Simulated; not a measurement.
# RuPt3: a trial structure relaxed, part 3 of 3

Aim: relax a trial structure of RuPt3 and see where it ends.

DFT PBE, scalar-relativistic, plane waves, PAW. Earlier steps stand in the parts before.

### 7 Changing settings: lower_state_search standard

Contents of input.yaml:

```yaml
crystal:
  lattice:
    - [5.2261103454, 0.0, 0.0]
    - [-2.6130551727, 4.525944322, 0.0]
    - [0.0, 0.0, 5.3425228755]
  atoms:
    - { symbol: Ru, position: [0.0, 0.0, 0.5] }
    - { symbol: Ru, position: [0.0, 0.0, 0.0] }
    - { symbol: Pt, position: [0.0, 0.4559407547, 0.25] }
    - { symbol: Pt, position: [0.5440592453, 0.0, 0.75] }
    - { symbol: Pt, position: [0.4559407547, 0.4559407547, 0.75] }
    - { symbol: Pt, position: [0.5440592453, 0.5440592453, 0.25] }
    - { symbol: Pt, position: [0.0, 0.5440592453, 0.75] }
    - { symbol: Pt, position: [0.4559407547, 0.0, 0.25] }
basis:
  ecutwfc: 420
kpoints:
  mp_grid: { grid: [12, 12, 8] }
hamiltonian:
  xc: pbe
scf:
  occupations: { method: gaussian, width: 0.1 }
  lower_state_search: standard
output:
  forces: true
  eigenvalues: true
  stress: true
```

Run with:

```
dft run input.yaml --threads 1 --pin off --max-ram 2560MiB --backend cpu --events-out ev --progress --plain --runs-dir out
```

The log of the run (excerpt; [...] marks lines left out):

```text
Warning: RAYON_NUM_THREADS=1 ignored (pool sized by the plan → 1); use --threads N
[...]
Pseudopotentials: kind: paw
Pseudopotential: Ru, paw, valence charge 16, recommended cutoff 420 eV (normal), Ru.paw
Pseudopotential: Pt, paw, valence charge 18, recommended cutoff 420 eV (normal), Pt.paw
Functional definition: PBE
[...]
Crystal: 8 atoms, lattice volume = 126.367 Å³
[...]
  atom   5  Pt     0.00023122     0.00040048     0.00000000
  atom   6  Pt    -0.00023122    -0.00040048    -0.00000000
  atom   7  Pt     0.00023122    -0.00040048    -0.00000000
  atom   8  Pt     0.00046244     0.00000000    -0.00000000
[...]
--- Stress (GPa, compression-positive) ---
        0.048906       0.000000       0.000000
        0.000000       0.048906      -0.000000
        0.000000      -0.000000      -0.004920
  P = ⅓ Tr σ = 0.0310 GPa (0.310 kbar)
--- Band table (eV; the first three rows and the last of 95) ---
[...]
```

Wall time 22 s (1 thread of Intel Xeon 6975P-C (Granite Rapids), shared host); peak memory 0.9 GiB.

```csv
run,ending,energy change,pressure (GPa),gap (eV),force (eV/Å),cycles,time
step 6,converged,0,0.0,0.00,0.00,-,2.2 min
variant,converged,0.0 meV/atom,0.0,0.00,0.00,7,22 s
```

The changed input (search for lower states) leaves the energy the same to the digits printed.

### 8 What came out

What follows sums up all 3 parts. Changes of volume or cell count from the first structure of part 1.

```
                              quantity                                                                       value
symmetry at the end (tolerance 0.05 Å)                                              space group P6_3/mcm (No. 193)
                     conventional cell  a = 5.226 Å, b = 5.226 Å, c = 5.343 Å, α = 90.00°, β = 90.00°, γ = 120.00°
                                volume                                                               15.80 Å³/atom
              energy over the elements                                                               +0.22 eV/atom
                       gap on the mesh                                                                none (metal)
```

The space group P6_3/mcm (No. 193) is kept, and the volume per atom shrinks by 23.2 % from the first guess. With a positive formation energy it can't be a ground state. No finished test with a distortion of lower symmetry is shown, so the end may be a saddle point. Spin-orbit coupling is left out for Pt. Where forces pass 15 eV/Å atoms stand far too close, the PAW spheres overlap strongly and those numbers are rough. Other magnetic orders were not searched.
